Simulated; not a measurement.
Crystal: TiWC2.

```
CELL_PARAMETERS angstrom
1.53442 0.88590 5.05550
-1.53442 0.88590 5.05550
0.00000 -1.77180 5.05550
ATOMIC_POSITIONS crystal
W 0.00000 0.00000 0.00000
Ti 0.50000 0.50000 0.50000
C 0.75063 0.75063 0.75063
C 0.24937 0.24937 0.24937
```

The cell comes from a database or a generator and needn't be the stable form of this composition.

Base run:

```yaml
Program: an electronic-structure code
Functional: PBEsol
Potentials_or_basis: built-in PAW
Cutoff: 420 eV
Density_cutoff: 1680 eV
k_mesh: 10 × 10 × 10
Occupations: fermi-dirac, width 0.05 eV
Spin: no spin polarisation
Hubbard_terms: Ti d U = 8 eV, W d U = 8 eV
```

Its results: band gap on the k mesh none (metal or under the smearing width); pressure -0.5 GPa; largest force 0.119 eV/Å.

Q: The run is repeated on the same cell with these changes: hubbard terms from Ti d U = 8 eV, W d U = 8 eV to none; hubbard projectors from ortho-atomic (the default) to none. What comes out?

A: Band gap on the k mesh none (metal or under the smearing width); pressure -9.3 GPa; largest force 0.058 eV/Å.

Caveats: the PAW data sets come from PBE, with cores solved anew for the run's functional, which leaves a small shift of forces and pressure; U without spin polarisation on a metal has little footing (some runs); the U is typed as a test and isn't derived for this compound (some runs); the density of states is complete only up to the lowest level of the last band computed (some runs).

Not every run made on this cell is shown here.

Of two timed runs behind this (inputs of 4 atoms), the shorter needed 6 s of wall time and the longer 9.8 s, on 2 threads of Arm Neoverse V1 or Arm Neoverse V2. Of these: PBEsol+U band structure, 9.8 s. Launch command: `dft run input.yaml --threads 2 --pin off --max-ram 5632MiB --backend cpu --events-out ev --progress --plain --runs-dir out`. The hosts were shared, so the times are rough. The program was a development build.
